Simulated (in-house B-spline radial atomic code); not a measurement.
# Te¹⁰⁺: ionisation energy by several methods

Aim: the ionisation energy of Te¹⁰⁺ by several methods, each as the difference of two self-consistent energies (Te¹⁰⁺ and the next ion, [Kr] 4d5).

The numbers are computed with in-house B-spline radial atomic code version 1 (Dirac-Coulomb, several functionals, exact exchange averaged over the configuration; spherical all-electron atom at the radial basis limit), except any that are marked as measured or tabulated.

## (1) Starting point

```
element       : tellurium (Z = 52)
charge        : +10
electrons     : 42
configuration : [Kr] 4d6
nucleus       : Fermi, rms radius 4.742 fm
```

Outer shells as boxes (Hund's rule):

[Kr] 4d6
```
[Kr] core
4d [↑↓][↑ ][↑ ][↑ ][↑ ]
```

The boxes only draw the filling; these runs are spin-restricted and spherical.

## (2) HSE06, a range-separated hybrid

Settings of the run:

```ini
Z = 52
electrons = 42.0
configuration = [Kr] 4d6
hamiltonian = dirac
method = hse06
spin_polarised = False
nucleus = fermi
rms_radius = 4.7423
mass_number = 130
atomic_mass = 129.906222745
speed_of_light = 137.035999084
exact_exchange = averaged over the configuration
```

Run with:

```sh
$ python run_scf.py task.json out
```

One command runs all members of the session, one after another, from task.json.

From the run's result record (rounded, not every field):

```text
status: converged
scf [iteration, energy, orbital gradient]:
  - [1, -6746.96351537, 1.18]
  - [2, -6761.45486356, 0.451]
  - [3, -6764.66482862, 0.124]
  - [4, -6764.93028398, 0.0395]
  - [5, -6764.94881221, 0.0159]
  - [6, -6764.95333128, 0.0015]
  - [7, -6764.953352, 2.17e-05]
  - [8, -6764.953352, 7.94e-07]
  - [9, -6764.953352, 2.54e-08]
energy [hartree]: {"total": -6764.953352, "kinetic": 7155.56021491, "nuclear": -16150.2841225, "coulomb": 2399.02456418, "exact_exchange": -40.8549854076, "xc": -128.399023139}
breit [hartree]: {"gaunt": 5.643275, "retardation": -0.5799293, "frequency_dependence": -0.05224384}
qed [hartree]: {"self_energy": 3.840515, "uehling": -0.5162799, "wichmann_kroll": 0.01143186}
recoil [hartree]: 0.01934073
total_with_corrections [hartree]: -6756.58724191
orbitals [hartree, bohr; first row names the columns]:
  - ["name", "occ", "eps", "<r>", "<r^2>", "<1/r>", "r_max", "density_at_nucleus", "small_component", "breit_shift", "self_energy", "hyperfine_A/g_I (MHz)"]
  - ["1s1/2", 2.0, -1171.9649, 0.027809, 0.0010479, 55.576, 0.017934, 94826.0, 0.036621, 2.8278, 1.6138, 43628000.0]
  - ["2s1/2", 2.0, -186.40112, 0.11936, 0.01686, 12.951, 0.10144, 11298.0, 0.0078131, 0.33387, 0.20378, 5036800.0]
  - ["2p1/2", 2.0, -174.94708, 0.10083, 0.012504, 12.922, 0.077978, 297.55, 0.0078259, 0.51861, 0.0016214, 1578100.0]
  - ["2p3/2", 4.0, -164.84918, 0.10639, 0.013793, 11.958, 0.082666, "-", 0.0074451, 0.38025, 0.018371, 241230.0]
  - ["3s1/2", 2.0, -42.855876, 0.32081, 0.11775, 4.6184, 0.29228, 2243.4, 0.0023087, 0.066342, 0.041888, 995720.0]
  - ["3p1/2", 2.0, -38.141126, 0.31127, 0.11257, 4.5254, 0.27883, 64.145, 0.0022483, 0.096963, 0.001231, 300350.0]
  - ["3p3/2", 4.0, -36.237705, 0.3225, 0.12063, 4.2899, 0.28924, "-", 0.0021462, 0.070591, 0.0042175, 45849.0]
  - ["3d3/2", 4.0, -27.962631, 0.29353, 0.10204, 4.1379, 0.23578, "-", 0.002024, 0.053376, -0.00037458, 21898.0]
  - ["3d5/2", 6.0, -27.56531, 0.29709, 0.10439, 4.0771, 0.23877, "-", 0.0019937, 0.041902, 0.00072255, 8997.5]
  - ["4s1/2", 2.0, -12.597914, 0.74248, 0.62028, 1.8895, 0.69238, 494.79, 0.00068301, 0.014751, 0.0092238, 219410.0]
  - ["4p1/2", 2.0, -10.897126, 0.76882, 0.66944, 1.7937, 0.70906, 13.54, 0.00063083, 0.019832, 0.0002519, 61942.0]
  - ["4p3/2", 4.0, -10.500314, 0.79172, 0.70944, 1.7238, 0.73078, "-", 0.00060361, 0.014343, 0.00086628, 9485.7]
  - ["4d3/2", 2.4, -7.7502877, 0.85916, 0.84761, 1.5322, 0.76866, "-", 0.00049656, 0.0087224, -5.7821e-05, 3787.8]
  - ["4d5/2", 3.6, -7.6819499, 0.8667, 0.86222, 1.5156, 0.77568, "-", 0.00048964, 0.0066161, 0.00013133, 1557.9]
sum_r [bohr^k]: {"-1": 310.5862, "1": 17.80392, "2": 12.6491}
density_at_nucleus [bohr^-3]: 218474.1
radius_at_0.001 [bohr]: 2.121
radius_enclosing_fraction [bohr]: {"0.5": 0.3093, "0.9": 0.94, "0.99": 1.438}
slater [hartree]:
  F0(4p1/2,4p1/2): 1.1676
  F0(4p1/2,4p3/2): 1.1501
  G2(4p1/2,4p3/2): 0.60534
  F0(4p1/2,4d3/2): 1.1012
  G1(4p1/2,4d3/2): 0.72148
  F0(4p1/2,4d5/2): 1.0957
  G3(4p1/2,4d5/2): 0.44789
  F0(4p3/2,4p3/2): 1.1337
  F2(4p3/2,4p3/2): 0.59947
  F0(4p3/2,4d3/2): 1.0869
  F2(4p3/2,4d3/2): 0.56326
  G1(4p3/2,4d3/2): 0.71525
  G3(4p3/2,4d3/2): 0.4492
  F0(4p3/2,4d5/2): 1.0817
  F2(4p3/2,4d5/2): 0.56017
  G1(4p3/2,4d5/2): 0.7117
  G3(4p3/2,4d5/2): 0.44668
  F0(4d3/2,4d3/2): 1.0464
  F2(4d3/2,4d3/2): 0.53874
  F0(4d3/2,4d5/2): 1.0418
  F2(4d3/2,4d5/2): 0.53653
  G2(4d3/2,4d5/2): 0.53597
  G4(4d3/2,4d5/2): 0.36028
  F0(4d5/2,4d5/2): 1.0372
  F2(4d5/2,4d5/2): 0.53444
  F4(4d5/2,4d5/2): 0.35926
ionisation_energy [hartree]: 8.06013882
ionisation_energy_with_corrections [hartree]: 8.05953683
```

Wall time 5 s (1 thread, shared host).

The run also solves the next ion with the same method; the record keeps the difference, ionisation_energy. radius_at_0.001 is where the density falls to 0.001 electrons per bohr³.

Radial density 4πr²n(r) and radial functions P(r) = rR(r):

| r (bohr) | 4πr²n | 4p3/2 | 4d5/2 |
| --- | --- | --- | --- |
| 0.00214 | 6.645 | 0.0036 | 0.0000 |
| 0.00314 | 12.17 | 0.0074 | 0.0001 |
| 0.00460 | 21.20 | 0.0151 | 0.0002 |
| 0.00674 | 34.43 | 0.0303 | 0.0006 |
| 0.00988 | 50.54 | 0.0591 | 0.0017 |
| 0.0145 | 64.35 | 0.1110 | 0.0049 |
| 0.0212 | 68.09 | 0.1956 | 0.0135 |
| 0.0310 | 61.61 | 0.3157 | 0.0357 |
| 0.0455 | 61.44 | 0.4441 | 0.0885 |
| 0.0666 | 79.17 | 0.4866 | 0.1970 |
| 0.0976 | 84.36 | 0.2930 | 0.3801 |
| 0.143 | 63.22 | -0.2011 | 0.5920 |
| 0.209 | 67.42 | -0.6897 | 0.6531 |
| 0.307 | 63.32 | -0.5304 | 0.3022 |
| 0.450 | 26.67 | 0.4471 | -0.4662 |
| 0.659 | 23.73 | 1.2679 | -1.1244 |
| 0.965 | 15.19 | 1.0433 | -1.0742 |
| 1.41 | 2.465 | 0.3662 | -0.5141 |
| 2.07 | 0.07540 | 0.0453 | -0.1041 |
| 3.03 | 0.0002444 | 0.0014 | -0.0064 |

Clear maxima of the radial density (full grid of the record): 0.021, 0.081, 0.25, 0.66 bohr.

## (3) PBE0, a global hybrid

Changes to the settings of step 2:

```diff
@@ -4,3 +4,3 @@
 hamiltonian = dirac
-method = hse06
+method = pbe0
 spin_polarised = False
```

Results of the run:

```text
status: converged
iterations: 9
energy [hartree]: {"total": -6765.05035952, "kinetic": 7155.61415262, "nuclear": -16150.5258753, "coulomb": 2399.17584098, "exact_exchange": -41.4655208145, "xc": -127.848957021}
breit [hartree]: {"gaunt": 5.643544, "retardation": -0.5800537, "frequency_dependence": -0.05225003}
qed [hartree]: {"self_energy": 3.839873, "uehling": -0.5161855, "wichmann_kroll": 0.01142993}
recoil [hartree]: 0.01933894
total_with_corrections [hartree]: -6756.68466298
orbitals [hartree, bohr; first row names the columns]:
  - ["name", "occ", "eps", "<r>"]
  - ["1s1/2", 2.0, -1171.9739, 0.02781]
  - ["2s1/2", 2.0, -186.4214, 0.11937]
  - ["2p1/2", 2.0, -174.98326, 0.10082]
  - ["2p3/2", 4.0, -164.88396, 0.10639]
  - ["3s1/2", 2.0, -42.867735, 0.32087]
  - ["3p1/2", 2.0, -38.158677, 0.3113]
  - ["3p3/2", 4.0, -36.254925, 0.32254]
  - ["3d3/2", 4.0, -27.98377, 0.29353]
  - ["3d5/2", 6.0, -27.586309, 0.29709]
  - ["4s1/2", 2.0, -12.613731, 0.7424]
  - ["4p1/2", 2.0, -10.914413, 0.76865]
  - ["4p3/2", 4.0, -10.516768, 0.79159]
  - ["4d3/2", 2.4, -7.7677959, 0.85883]
  - ["4d5/2", 3.6, -7.6993063, 0.86638]
sum_r [bohr^k]: {"-1": 310.5908, "1": 17.80138, "2": 12.64459}
ionisation_energy [hartree]: 8.06222746
ionisation_energy_with_corrections [hartree]: 8.06162705
```

It took 2.6 s on 1 thread, shared host.

## (4) ωB97X, a range-separated hybrid

Changes to the settings of step 3:

```diff
@@ -4,3 +4,3 @@
 hamiltonian = dirac
-method = pbe0
+method = wb97x
 spin_polarised = False
```

Results of the run:

```text
status: converged
iterations: 9
energy [hartree]: {"total": -6765.73716005, "kinetic": 7156.66935314, "nuclear": -16152.0964924, "coulomb": 2399.48458715, "exact_exchange": -31.738681917, "xc": -138.05592598}
breit [hartree]: {"gaunt": 5.644504, "retardation": -0.5801722, "frequency_dependence": -0.05215969}
qed [hartree]: {"self_energy": 3.840975, "uehling": -0.5163497, "wichmann_kroll": 0.01143281}
recoil [hartree]: 0.0193388
total_with_corrections [hartree]: -6757.36959081
orbitals [hartree, bohr; first row names the columns]:
  - ["name", "occ", "eps", "<r>"]
  - ["1s1/2", 2.0, -1170.8416, 0.027809]
  - ["2s1/2", 2.0, -186.04052, 0.11938]
  - ["2p1/2", 2.0, -174.6663, 0.10082]
  - ["2p3/2", 4.0, -164.57166, 0.10639]
  - ["3s1/2", 2.0, -42.750902, 0.32097]
  - ["3p1/2", 2.0, -38.074958, 0.31136]
  - ["3p3/2", 4.0, -36.176353, 0.32264]
  - ["3d3/2", 4.0, -27.96385, 0.29351]
  - ["3d5/2", 6.0, -27.566704, 0.29708]
  - ["4s1/2", 2.0, -12.653874, 0.74251]
  - ["4p1/2", 2.0, -10.97507, 0.76848]
  - ["4p3/2", 4.0, -10.578953, 0.79138]
  - ["4d3/2", 2.4, -7.8476111, 0.85668]
  - ["4d5/2", 3.6, -7.7790695, 0.86407]
sum_r [bohr^k]: {"-1": 310.621, "1": 17.78748, "2": 12.61026}
ionisation_energy [hartree]: 8.05328293
ionisation_energy_with_corrections [hartree]: 8.05267937
```

Wall time 5.5 s (1 thread, shared host).

## (5) CAM-B3LYP, a range-separated hybrid

Changes to the settings of step 4:

```diff
@@ -4,3 +4,3 @@
 hamiltonian = dirac
-method = wb97x
+method = camb3lyp
 spin_polarised = False
```

Results of the run:

```text
status: converged
iterations: 9
energy [hartree]: {"total": -6765.76038207, "kinetic": 7156.57326851, "nuclear": -16151.4624999, "coulomb": 2399.01659066, "exact_exchange": -34.8591851906, "xc": -135.028556098}
breit [hartree]: {"gaunt": 5.645157, "retardation": -0.5803553, "frequency_dependence": -0.05221375}
qed [hartree]: {"self_energy": 3.840346, "uehling": -0.5162519, "wichmann_kroll": 0.01143115}
recoil [hartree]: 0.01933728
total_with_corrections [hartree]: -6757.39293103
orbitals [hartree, bohr; first row names the columns]:
  - ["name", "occ", "eps", "<r>"]
  - ["1s1/2", 2.0, -1171.3416, 0.02781]
  - ["2s1/2", 2.0, -186.18385, 0.11938]
  - ["2p1/2", 2.0, -174.81207, 0.10081]
  - ["2p3/2", 4.0, -164.71104, 0.10638]
  - ["3s1/2", 2.0, -42.784229, 0.32107]
  - ["3p1/2", 2.0, -38.103984, 0.31142]
  - ["3p3/2", 4.0, -36.203548, 0.32271]
  - ["3d3/2", 4.0, -27.971733, 0.29358]
  - ["3d5/2", 6.0, -27.574423, 0.29716]
  - ["4s1/2", 2.0, -12.629408, 0.74218]
  - ["4p1/2", 2.0, -10.945251, 0.76844]
  - ["4p3/2", 4.0, -10.546505, 0.7917]
  - ["4d3/2", 2.4, -7.813703, 0.85962]
  - ["4d5/2", 3.6, -7.7450954, 0.8673]
sum_r [bohr^k]: {"-1": 310.6088, "1": 17.80803, "2": 12.66368}
ionisation_energy [hartree]: 8.05779028
ionisation_energy_with_corrections [hartree]: 8.05718603
```

Run time: 6 s. Hardware: 1 thread, shared host.

## (6) All methods side by side

| method | rung | total energy (hartree) | ΔSCF (eV) | with Breit, QED, recoil (eV) | −ε highest (eV) | corrected ΔSCF less tabulated (eV) |
| --- | --- | --- | --- | --- | --- | --- |
| PBE0 | global hybrid | -6765.0504 | 219.38 | 219.37 | 209.51 (4d5/2) | +4.37 |
| HSE06 | range-separated hybrid | -6764.9534 | 219.33 | 219.31 | 209.04 (4d5/2) | +4.31 |
| ωB97X | range-separated hybrid | -6765.7372 | 219.14 | 219.12 | 211.68 (4d5/2) | +4.12 |
| CAM-B3LYP | range-separated hybrid | -6765.7604 | 219.26 | 219.25 | 210.75 (4d5/2) | +4.25 |

What this shows: Tables give 215 ± 2.4 eV (tabulated theoretical; NIST Atomic Spectra Database) for the ionisation energy. ωB97X misses by +4.12 eV, the least, and PBE0 by +4.37 eV (2.0 %), the most. All methods miss on the same side by much the same amount, which points to something that they share. Open shells are averaged (over orientations, and over spins where the run is restricted), while tables refer to the lowest levels.

Cost against accuracy (CPU time on one thread of a shared host; * marks runs that also wrote radial tables):

| method | CPU time | miss (eV) |
| --- | --- | --- |
| PBE0* | 2.6 s | +4.37 |
| HSE06* | 5 s | +4.31 |
| ωB97X* | 5.5 s | +4.12 |
| CAM-B3LYP | 5.9 s | +4.25 |
